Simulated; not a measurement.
# C₆H₃FSi: one molecule under many settings

Aim: run C₆H₃FSi under a spread of inputs, and see what each costs and gives.

Method: the settings change from run to run; program: unnamed code, Gaussian basis.

### Step 1. The geometry

The structure was relaxed beforehand with PBE0-D4 in a triple-zeta def2 set.

SMILES `C#C[Si](F)(C#C)C#C`, 11 atoms, charge 0, spin multiplicity 1.

Atoms are counted from 1 here; the program's logs count them from 0.

Bond lengths: C1–C2 1.205 Å, C1–H9 1.066 Å, C2–Si3 1.810 Å, Si3–F4 1.587 Å, Si3–C5 1.810 Å, Si3–C7 1.810 Å, C5–C6 1.205 Å, C6–H10 1.066 Å, C7–C8 1.205 Å, C8–H11 1.066 Å. Angles: C2–C1–H9 179.9°, C1–C2–Si3 179.2°, C2–Si3–F4 108.7°, C2–Si3–C5 110.3°, C2–Si3–C7 110.3°, F4–Si3–C5 108.6°, F4–Si3–C7 108.6°, C5–Si3–C7 110.3°, Si3–C5–C6 179.2°, C5–C6–H10 179.9°, Si3–C7–C8 179.2°, C7–C8–H11 179.9°.

### Step 2. PBE0-DH/def2-TZVP

Options: atoms shaken by 0.03 Å, density fitting with def2-universal-jkfit.

File in.yaml:

```yaml
crystal:
  periodic: [false, false, false]
  atoms:
    - {symbol: C, position_ang: [-0.694618, -0.029005, 2.840278]}
    - {symbol: C, position_ang: [-0.673985, 0.078375, 1.659647]}
    - {symbol: Si, position_ang: [-0.614583, 0.128806, -0.183266]}
    - {symbol: F, position_ang: [-2.051376, 0.408292, -0.814804]}
    - {symbol: C, position_ang: [0.477270, 1.452667, -0.730887]}
    - {symbol: C, position_ang: [1.265910, 2.342676, -1.091747]}
    - {symbol: C, position_ang: [0.018401, -1.513052, -0.920458]}
    - {symbol: C, position_ang: [0.418331, -2.499728, -1.267704]}
    - {symbol: H, position_ang: [-0.746223, -0.046816, 3.847725]}
    - {symbol: H, position_ang: [1.937154, 3.118925, -1.413237]}
    - {symbol: H, position_ang: [0.761835, -3.461855, -1.670471]}
basis:
  gaussian: {orbitals: def2-TZVP, fitting: {mean_field: def2-universal-jkfit}}
hamiltonian: {xc: {name: PBE0-DH}}
```

The run is started by

```
$ dft run in.yaml --threads 4 --pin off --events-out ev --progress --plain --max-ram 11315MiB
```

Log:

```text
Functional definition: PBE0-DH
  name "PBE0-DH"
  cite "Brémond & Adamo, J. Chem. Phys. 135, 024106 (2011) doi:10.1063/1.3604569"
  cite "Perdew, Burke & Ernzerhof, Phys. Rev. Lett. 77, 3865 (1996) doi:10.1103/PhysRevLett.77.3865"
  parameter a = 1/2
  parameter c = 1/8
  exchange = (1 - a)*pbe_x + a*exact_x
  correlation = (1 - c)*pbe_c + c*(mp2_os + mp2_ss)
709 factors; integrals over basis functions are off by at most 1.6e0 eV
mean field evaluation 1: about -16836.8992 eV, gradient 6.4e1 eV
mean field evaluation 2: about -16836.8974 eV, gradient 6.4e1 eV
mean field evaluation 4: about -16845.4682 eV, gradient 6.8e0 eV
mean field evaluation 8: about -16845.5518 eV, gradient 8.9e-2 eV
mean field evaluation 16: about -16845.5522 eV, gradient 7.3e-5 eV
mean field -16845.55219283 eV, -619.0626247612 hartree, gradient 3.4e-6 eV, S^2 0.000000; 0 other end points of the search recorded, 0 dependent functions left out
12 core orbitals not correlated: weight in the atoms' cores, before any rotation towards them, 1.000 or more for the frozen orbitals, at most 0.000 for the correlated occupied ones
reference -16845.55221715 eV, -619.0626256549 hartree; 19, 19 occupied and 241, 241 virtual orbitals, 709 factors
second order -41.64360055 eV of doubles, -0.00000000 eV of singles
Total energy: -16850.75766722 eV, -619.2539224166 hartree
```

It took 2.1 s on 4 threads of AMD EPYC 9R45, shared host.

### Step 3. wB97X/cc-pVDZ

Options: a grid of angular degree 23, the search for lower states set to light.

File in.yaml:

```yaml
crystal:
  periodic: [false, false, false]
  atoms:
    - {symbol: C, position_ang: [-0.712254, -0.012278, 2.781165]}
    - {symbol: C, position_ang: [-0.670389, 0.038655, 1.577898]}
    - {symbol: Si, position_ang: [-0.583785, 0.110683, -0.228270]}
    - {symbol: F, position_ang: [-2.038247, 0.396273, -0.795155]}
    - {symbol: C, position_ang: [0.514273, 1.450987, -0.750575]}
    - {symbol: C, position_ang: [1.257390, 2.336629, -1.090598]}
    - {symbol: C, position_ang: [-0.004212, -1.470073, -0.891782]}
    - {symbol: C, position_ang: [0.395161, -2.521145, -1.325312]}
    - {symbol: H, position_ang: [-0.751845, -0.056900, 3.845792]}
    - {symbol: H, position_ang: [1.912977, 3.121454, -1.392668]}
    - {symbol: H, position_ang: [0.746329, -3.451487, -1.710197]}
basis:
  gaussian: {orbitals: cc-pVDZ, final_grid: {core_spheres: 8, valence_spheres: 7, degree: 23}}
hamiltonian: {xc: {name: wB97X}}
scf: {lower_state_search: light}
```

Launched as before.

Log:

```text
Functional definition: wB97X
  name "wB97X"
  cite "Chai & Head-Gordon, J. Chem. Phys. 128, 084106 (2008) doi:10.1063/1.2834918"
  cite "Becke, J. Chem. Phys. 107, 8554 (1997) doi:10.1063/1.475007"
  parameter omega = 0.3/bohr
  parameter cx = 0.157706
  parameter cx1 = 0.726479
  parameter cx2 = 1.04760
  parameter cx3 = -5.70635
  parameter cx4 = 13.2794
  parameter css1 = -4.33879
  parameter css2 = 18.2308
  parameter css3 = -31.7430
  parameter css4 = 17.2901
  parameter cos1 = 2.37031
  parameter cos2 = -11.3995
  parameter cos3 = 6.58405
  parameter cos4 = -3.78132
  # The coefficients of nought are those of the uniform gas.
  exchange = spin_sum(e_x_unif_sr(omega)*poly(b97_u_x, 1 - cx, cx1, cx2, cx3, cx4)) + cx*exact_x_sr(omega)
      + exact_x_lr(omega)
  correlation = spin_sum(e_c_pw_same_spin*poly(b97_u_same, 1, css1, css2, css3, css4))
      + integral(e_c_pw_opposite_spin*poly(b97_u_opposite, 1, cos1, cos2, cos3, cos4))
1242 factors; integrals over basis functions are off by at most 1.3e-3 eV
376 factors; integrals over basis functions are off by at most 6.5e-6 eV
mean field evaluation 1: about -16854.0541 eV, gradient 4.6e1 eV
mean field evaluation 2: about -16857.1363 eV, gradient 3.3e1 eV
mean field evaluation 4: about -16859.0632 eV, gradient 1.5e0 eV
mean field evaluation 8: about -16859.2746 eV, gradient 1.5e-1 eV
mean field evaluation 16: about -16859.2746 eV, gradient 5.6e-5 eV
mean field -16859.27461383 eV, -619.5669144313 hartree, gradient 5.6e-5 eV, S^2 0.000000; 0 other end points of the search recorded, 0 dependent functions left out
reference -16859.27457558 eV, -619.5669130257 hartree; 31, 31 occupied and 100, 100 virtual orbitals, 1242 factors
Total energy: -16859.27457558 eV, -619.5669130257 hartree
```

It took 0.75 s on 4 threads of AMD EPYC 9R45, shared host.

### Step 4. wB97/def2-mTZVP

This run has charge +1, multiplicity 2, restricted open-shell orbitals, a point charge of 1.00 e beside it.

in.yaml: that of step 3 with these lines changed.

```diff
@@ -15,4 +15,6 @@
 basis:
-  gaussian: {orbitals: cc-pVDZ, final_grid: {core_spheres: 8, valence_spheres: 7, degree: 23}}
-hamiltonian: {xc: {name: wB97X}}
-scf: {lower_state_search: light}
+  gaussian: {orbitals: def2-mTZVP, point_charges: [{charge: 1.00, position_ang: [6.812, -0.798, 0.072]}]}
+total_charge: 1
+magnetization: {spin_polarized: false, initial_magnetization: 1}
+hamiltonian: {xc: {name: wB97}}
+output: {forces: true}
```

Launched as before.

Log:

```text
Functional definition: wB97
  name "wB97"
  cite "Chai & Head-Gordon, J. Chem. Phys. 128, 084106 (2008) doi:10.1063/1.2834918"
  cite "Becke, J. Chem. Phys. 107, 8554 (1997) doi:10.1063/1.475007"
  parameter omega = 0.4/bohr
  parameter cx1 = 1.13116
  parameter cx2 = -2.74915
  parameter cx3 = 12.0900
  parameter cx4 = -5.71642
  parameter css1 = -2.55352
  parameter css2 = 11.8926
  parameter css3 = -26.9452
  parameter css4 = 17.0927
  parameter cos1 = 3.99051
  parameter cos2 = -17.0066
  parameter cos3 = 1.07292
  parameter cos4 = 8.88211
  # The coefficients of nought are those of the uniform gas.
  exchange = spin_sum(e_x_unif_sr(omega)*poly(b97_u_x, 1, cx1, cx2, cx3, cx4)) + exact_x_lr(omega)
  correlation = spin_sum(e_c_pw_same_spin*poly(b97_u_same, 1, css1, css2, css3, css4))
      + integral(e_c_pw_opposite_spin*poly(b97_u_opposite, 1, cos1, cos2, cos3, cos4))
1593 factors; their error is unknown
482 factors; integrals over basis functions are off by at most 2.1e-5 eV
mean field evaluation 1: about -16842.0997 eV, gradient 6.5e1 eV
mean field evaluation 2: about -16844.4669 eV, gradient 6.1e1 eV
mean field evaluation 4: about -16849.9340 eV, gradient 2.0e0 eV
mean field evaluation 8: about -16849.9852 eV, gradient 1.6e0 eV
mean field evaluation 16: about -16850.0848 eV, gradient 3.6e-1 eV
mean field evaluation 32: about -16850.0380 eV, gradient 4.0e-6 eV
mean field -16850.03803119 eV, -619.2274762803 hartree, gradient 4.8e-7 eV, S^2 0.750000; 6 other end points of the search recorded, 0 dependent functions left out
the calculation of the forces begins
reference -16850.03801909 eV, -619.2274758354 hartree; 31, 30 occupied and 133, 134 virtual orbitals, 1593 factors
Total energy: -16850.03801909 eV, -619.2274758354 hartree
Atom 0 at    -0.712254    -0.012278     2.781165 Å, force    -0.160045    -0.168668     3.841896 eV/Å
Atom 1 at    -0.670389     0.038655     1.577898 Å, force     0.140090     0.084710    -2.589346 eV/Å
Atom 2 at    -0.583785     0.110683    -0.228270 Å, force     0.062072     0.168604    -3.796410 eV/Å
Atom 3 at    -2.038247     0.396273    -0.795155 Å, force    -0.027145    -0.018242     0.558102 eV/Å
Atom 4 at     0.514273     1.450987    -0.750575 Å, force    -0.053371    -0.129882     0.748998 eV/Å
Atom 5 at     1.257390     2.336629    -1.090598 Å, force    -0.098579    -0.137114     0.124068 eV/Å
Atom 6 at    -0.004212    -1.470073    -0.891782 Å, force    -0.045621     0.136063     0.805621 eV/Å
Atom 7 at     0.395161    -2.521145    -1.325312 Å, force    -0.034766     0.107332     0.127168 eV/Å
Atom 8 at    -0.751845    -0.056900     3.845792 Å, force    -0.062500    -0.014153     0.527119 eV/Å
Atom 9 at     1.912977     3.121454    -1.392668 Å, force     0.068522     0.209317    -0.150501 eV/Å
Atom 10 at     0.746329    -3.451487    -1.710197 Å, force     0.008340    -0.211405    -0.171494 eV/Å
Dipole moment:     0.265486    -0.156310     1.626486 e Å
```

Wall time 19 s (4 threads of AMD EPYC 9R45, shared host); peak memory 0.78 GiB.

Largest force 3.849 eV/Å.

### Step 5. RPBE/cc-pVTZ-DK

Options: multiplicity 3, restricted open-shell orbitals, finite nuclei, D4 dispersion, relativity set to scalar.

in.yaml: that of step 4 with these lines changed.

```diff
@@ -15,6 +15,4 @@
 basis:
-  gaussian: {orbitals: def2-mTZVP, point_charges: [{charge: 1.00, position_ang: [6.812, -0.798, 0.072]}]}
-total_charge: 1
-magnetization: {spin_polarized: false, initial_magnetization: 1}
-hamiltonian: {xc: {name: wB97}}
-output: {forces: true}
+  gaussian: {orbitals: cc-pVTZ-DK, nuclear_model: gaussian}
+magnetization: {spin_polarized: false, initial_magnetization: 2}
+hamiltonian: {xc: {name: RPBE}, dispersion: d4, pseudopotentials: {relativity: scalar}}
```

Launched as before.

Log:

```text
Functional definition: RPBE
  name "RPBE"
  cite "Hammer, Hansen & Nørskov, Phys. Rev. B 59, 7413 (1999) doi:10.1103/PhysRevB.59.7413"
  cite "Perdew, Burke & Ernzerhof, Phys. Rev. Lett. 77, 3865 (1996) doi:10.1103/PhysRevLett.77.3865"
  parameter kappa = 0.804
  parameter beta = 0.06672455060314922
  exchange = rpbe_x(kappa = kappa, mu = beta*pi^2/3)
  correlation = pbe_c(beta = beta)
1585 factors; their error is unknown
mean field evaluation 1: about -16864.8480 eV, gradient 8.2e1 eV
mean field evaluation 2: about -16841.5850 eV, gradient 1.1e2 eV
mean field evaluation 4: about -16875.8482 eV, gradient 3.3e1 eV
mean field evaluation 8: about -16880.0292 eV, gradient 1.7e1 eV
mean field evaluation 16: about -16881.4480 eV, gradient 3.9e0 eV
mean field evaluation 32: about -16881.5581 eV, gradient 3.2e-4 eV
mean field evaluation 64: about -16880.7213 eV, gradient 5.6e0 eV
mean field evaluation 96: about -16881.5580 eV, gradient 8.2e-2 eV
mean field evaluation 128: about -16881.4739 eV, gradient 3.4e0 eV
mean field evaluation 160: about -16881.5567 eV, gradient 3.0e-1 eV
mean field evaluation 192: about -16881.4689 eV, gradient 3.8e0 eV
mean field evaluation 224: about -16881.3641 eV, gradient 6.4e0 eV
mean field evaluation 256: about -16881.5412 eV, gradient 1.4e-1 eV
mean field evaluation 288: about -16881.5580 eV, gradient 8.3e-2 eV
mean field evaluation 320: about -16881.0690 eV, gradient 3.8e0 eV
mean field evaluation 352: about -16881.5566 eV, gradient 3.2e-1 eV
mean field -16881.55824465 eV, -620.3858227599 hartree, gradient 3.2e-6 eV, S^2 2.000000; 22 other end points of the search recorded, 0 dependent functions left out
reference -16881.55829193 eV, -620.3858244972 hartree; 32, 30 occupied and 254, 256 virtual orbitals, 1585 factors
Total energy: -16882.54880251 eV, -620.4222250898 hartree
Relativity: scalar
```

It took 50 s on 4 threads of AMD EPYC 9R45, shared host; peak memory 1.2 GiB.

### Step 6. wB97X-V/def2-TZVP

Options: charge +1, multiplicity 2, atoms shaken by 0.08 Å.

File in.yaml:

```yaml
crystal:
  periodic: [false, false, false]
  atoms:
    - {symbol: C, position_ang: [-0.626717, 0.060777, 2.724489]}
    - {symbol: C, position_ang: [-0.763254, 0.095263, 1.510317]}
    - {symbol: Si, position_ang: [-0.551464, 0.090208, -0.252529]}
    - {symbol: F, position_ang: [-2.029767, 0.406618, -0.787494]}
    - {symbol: C, position_ang: [0.560409, 1.364135, -0.816082]}
    - {symbol: C, position_ang: [1.446651, 2.277761, -0.957548]}
    - {symbol: C, position_ang: [0.122408, -1.559500, -0.989652]}
    - {symbol: C, position_ang: [0.455350, -2.553241, -1.473163]}
    - {symbol: H, position_ang: [-0.755064, 0.023084, 3.610324]}
    - {symbol: H, position_ang: [1.881140, 3.240890, -1.425680]}
    - {symbol: H, position_ang: [0.724584, -3.440006, -1.666860]}
basis:
  gaussian: {orbitals: def2-TZVP}
total_charge: 1
magnetization: {spin_polarized: true, initial_magnetization: 1}
hamiltonian: {xc: {name: wB97X-V}}
output: {forces: true}
```

The command is unchanged.

Log:

```text
Functional definition: wB97X-V
  name "wB97X-V"
  cite "Mardirossian & Head-Gordon, Phys. Chem. Chem. Phys. 16, 9904 (2014) doi:10.1039/C3CP54374A"
  cite "Becke, J. Chem. Phys. 107, 8554 (1997) doi:10.1063/1.475007"
  cite "Vydrov & Van Voorhis, J. Chem. Phys. 133, 244103 (2010) doi:10.1063/1.3521275"
  parameter omega = 0.3/bohr
  parameter cx = 0.167
  parameter cx1 = 0.603
  parameter cx2 = 1.194
  parameter css0 = 0.556
  parameter css1 = -0.257
  parameter cos0 = 1.219
  parameter cos1 = -1.850
  parameter b = 6.0
  parameter c = 0.01
  exchange = spin_sum(e_x_unif_sr(omega)*poly(b97_u_x, 1 - cx, cx1, cx2)) + cx*exact_x_sr(omega) + exact_x_lr(omega)
  correlation = spin_sum(e_c_pw_same_spin*poly(b97_u_same, css0, css1))
      + integral(e_c_pw_opposite_spin*poly(b97_u_opposite, cos0, cos1)) + vv10(b, c)
1620 factors; their error is unknown
376 factors; integrals over basis functions are off by at most 1.2e-5 eV
mean field evaluation 1: about -16839.1514 eV, gradient 5.0e1 eV
mean field evaluation 2: about -16839.5495 eV, gradient 5.1e1 eV
mean field evaluation 4: about -16848.8801 eV, gradient 2.0e0 eV
mean field evaluation 8: about -16848.9250 eV, gradient 2.3e-1 eV
mean field evaluation 16: about -16848.9537 eV, gradient 3.5e-2 eV
mean field evaluation 32: about -16848.9553 eV, gradient 1.9e-5 eV
mean field -16848.95532086 eV, -619.1876874093 hartree, gradient 4.4e-6 eV, S^2 0.760536; 6 other end points of the search recorded, 0 dependent functions left out
the calculation of the forces begins
reference -16848.95531859 eV, -619.1876873259 hartree; 31, 30 occupied and 241, 242 virtual orbitals, 1620 factors
Total energy: -16848.95531859 eV, -619.1876873259 hartree
Atom 0 at    -0.626717     0.060777     2.724489 Å, force     0.484958     0.507745   -12.912831 eV/Å
Atom 1 at    -0.763254     0.095263     1.510317 Å, force     1.409444     0.059672     1.844126 eV/Å
Atom 2 at    -0.551464     0.090208    -0.252529 Å, force    -2.587309    -3.649524    -0.393005 eV/Å
Atom 3 at    -2.029767     0.406618    -0.787494 Å, force     1.210761    -0.066188    -0.282556 eV/Å
Atom 4 at     0.560409     1.364135    -0.816082 Å, force     3.321155     3.005786    -0.329454 eV/Å
Atom 5 at     1.446651     2.277761    -0.957548 Å, force    -1.713509     0.118805    -1.453780 eV/Å
Atom 6 at     0.122408    -1.559500    -0.989652 Å, force    -2.690662     8.475611     3.314429 eV/Å
Atom 7 at     0.455350    -2.553241    -1.473163 Å, force     0.114687     0.292184    -0.601512 eV/Å
Atom 8 at    -0.755064     0.023084     3.610324 Å, force    -1.173129    -0.458286    11.513701 eV/Å
Atom 9 at     1.881140     3.240890    -1.425680 Å, force    -0.352047    -1.870314     1.234911 eV/Å
Atom 10 at     0.724584    -3.440006    -1.666860 Å, force     1.975651    -6.415490    -1.934029 eV/Å
Dipole moment:     1.207819     0.740878    -0.184757 e Å
```

It took 30 s on 4 threads of AMD EPYC 9R45, shared host; peak memory 1.9 GiB.

Largest force 12.932 eV/Å, ⟨S²⟩ 0.761.

### Step 7. B3LYP5/x2c-TZVPPall

Options: multiplicity 3, restricted open-shell orbitals, atoms shaken by 0.08 Å, density fitting with def2-universal-jkfit, a grid of angular degree 47, relativity set to scalar.

File in.yaml:

```yaml
crystal:
  periodic: [false, false, false]
  atoms:
    - {symbol: C, position_ang: [-0.702058, 0.069446, 2.831306]}
    - {symbol: C, position_ang: [-0.546455, 0.008064, 1.590154]}
    - {symbol: Si, position_ang: [-0.502779, 0.097597, -0.316349]}
    - {symbol: F, position_ang: [-1.998842, 0.500899, -0.833100]}
    - {symbol: C, position_ang: [0.602636, 1.266339, -0.735142]}
    - {symbol: C, position_ang: [1.342414, 2.304342, -0.998054]}
    - {symbol: C, position_ang: [-0.140697, -1.440308, -0.763885]}
    - {symbol: C, position_ang: [0.469096, -2.564312, -1.386653]}
    - {symbol: H, position_ang: [-0.829749, -0.162510, 3.916713]}
    - {symbol: H, position_ang: [1.917043, 3.134603, -1.393763]}
    - {symbol: H, position_ang: [0.658363, -3.439500, -1.796759]}
basis:
  gaussian: {orbitals: x2c-TZVPPall, fitting: {mean_field: def2-universal-jkfit}, final_grid: {core_spheres: 20, valence_spheres: 16, degree: 47}}
magnetization: {spin_polarized: false, initial_magnetization: 2}
hamiltonian: {xc: {name: B3LYP5}, pseudopotentials: {relativity: scalar}}
```

Same command.

Log:

```text
Functional definition: B3LYP5
  name "B3LYP5"
  cite "Stephens, Devlin, Chabalowski & Frisch, J. Phys. Chem. 98, 11623 (1994) doi:10.1021/j100096a001"
  cite "Becke, Phys. Rev. A 38, 3098 (1988) doi:10.1103/PhysRevA.38.3098"
  cite "Lee, Yang & Parr, Phys. Rev. B 37, 785 (1988) doi:10.1103/PhysRevB.37.785"
  cite "Vosko, Wilk & Nusair, Can. J. Phys. 58, 1200 (1980) doi:10.1139/p80-159"
  parameter a0 = 0.2
  parameter ax = 0.72
  parameter ac = 0.81
  exchange = (1 - a0 - ax)*slater_x + ax*b88_x + a0*exact_x
  correlation = (1 - ac)*vwn5_c + ac*lyp_c
709 factors; integrals over basis functions are off by at most 1.7e0 eV
mean field evaluation 1: about -16864.1280 eV, gradient 6.9e1 eV
mean field evaluation 2: about -16864.1294 eV, gradient 6.9e1 eV
mean field evaluation 4: about -16858.2648 eV, gradient 5.7e1 eV
mean field evaluation 8: about -16874.9096 eV, gradient 7.2e0 eV
mean field evaluation 16: about -16875.5519 eV, gradient 5.0e-1 eV
mean field evaluation 32: about -16875.5944 eV, gradient 2.7e-5 eV
mean field evaluation 64: about -16861.8385 eV, gradient 6.8e1 eV
mean field evaluation 96: about -16873.8336 eV, gradient 5.3e0 eV
mean field -16875.59443604 eV, -620.1666568359 hartree, gradient 2.9e-6 eV, S^2 2.000000; 6 other end points of the search recorded, 0 dependent functions left out
reference -16875.59475403 eV, -620.1666685216 hartree; 32, 30 occupied and 269, 271 virtual orbitals, 709 factors
Total energy: -16875.59475403 eV, -620.1666685216 hartree
Relativity: scalar
```

Wall time 26 s (4 threads of AMD EPYC 9R45, shared host); peak memory 1.1 GiB.

[end of part 1 of 2]
